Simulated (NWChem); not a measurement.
**HBr (hydrogen bromide) at B3LYP/6-31G(d) (spherical functions)**

We compute energy and gradient of HBr (hydrogen bromide). Input form: an ASE script.

The results are computed with NWChem 7.3.0.

8 further runs of the same task are left out: 8 that didn't finish.

**The experiment to reproduce.**

From NIST CCCBDB, for the gas: dipole moment 0.83 D.

How close the calculation comes is told below.

## (1) The structure to begin with

HBr: 2 atoms, total charge 0, spin state singlet. SMILES: `Br`. The coordinates come from a PBE0-D4/def2-TZVP relaxation.

Bond lengths: Br1–H2 1.420 Å.

## (2) Energy and gradient at B3LYP/6-31G(d) (spherical functions)

Input file run.py:

```python
from ase import Atoms
from ase.calculators.nwchem import NWChem

molecule = Atoms(['Br', 'H'], positions=[
    [-0.603220, 0.217960, -0.305050],
    [0.603220, -0.217960, 0.305050],
])

calc = NWChem(
    label='struct',
    theory='dft',
    memory='2200 mb',
    basis='6-31G*',
    basispar='spherical bse',
    dft={'xc': 'b3lyp', 'mult': '1', 'grid': 'xfine', 'convergence': 'energy 1e-08', 'iterations': '100', 'mulliken': None},
)
molecule.calc = calc

forces = molecule.get_forces()
print(f"energy = {molecule.get_potential_energy():.6f} eV")
print("forces (eV/A):")
for s, f in zip(molecule.symbols, forces):
    print(f"{s:2s} {f[0]:10.5f} {f[1]:10.5f} {f[2]:10.5f}")
print("dipole (e A):", molecule.get_dipole_moment().round(4))
```

Started as:

```bash
$ export ASE_NWCHEM_COMMAND="nwchem PREFIX.nwi > PREFIX.nwo"
$ python run.py
```

What it wrote:

```text
energy = -70054.982473 eV
forces (eV/A):
Br   -0.32746    0.11832   -0.16558
H     0.32746   -0.11832    0.16558
dipole (e A): [ 0.1947 -0.0703  0.0984]
```

The calculator wrote struct.nwi:

```
title "struct"

permanent_dir struct

scratch_dir struct

start struct

geometry units angstrom nocenter noautosym noautoz
  Br -6.0321999999999998e-01 2.1795999999999999e-01 -3.0504999999999999e-01
  H  6.0321999999999998e-01 -2.1795999999999999e-01 3.0504999999999999e-01
end

memory 2200 mb

basis spherical bse noprint
   * library 6-31G*
end

dft
  xc b3lyp
  mult 1
  grid xfine
  convergence energy 1e-08
  iterations 100
  mulliken
end

task dft gradient
```

struct.nwo, shortened:

```text
[...]
         Total DFT energy =    -2574.473141874915
[...]
  wavefunction    = closed shell
                         DFT ENERGY GRADIENTS
    atom               coordinates                        gradient
                 x          y          z           x          y          z
   1 Br     -1.139921   0.411885  -0.576461    0.006368  -0.002301   0.003220
   2 H       1.139921  -0.411885   0.576461   -0.006368   0.002301  -0.003220
[...]
```

It took 8.7 s on 1 thread of Intel Xeon Platinum 8259CL at 2.50GHz (Skylake/Cascade Lake), shared host; peak memory 0.11 GiB.

## (3) Summary of results

Level: B3LYP/6-31G* (spherical functions).

| quantity | value |
| --- | --- |
| total energy | -2574.47314 Eh |
| dipole moment | 1.10 D |
| HOMO energy | -8.38 eV |
| LUMO energy | -0.14 eV |
| HOMO–LUMO gap | 8.24 eV |
| largest force on an atom | 0.386 eV/Å |

What this shows: The largest force is 0.39 eV/Å: the shape isn't a stationary point for this species at this level. Experiment gives 0.83 D for the dipole moment (NIST CCCBDB), so the computed value is 0.27 D (33 %) too high.
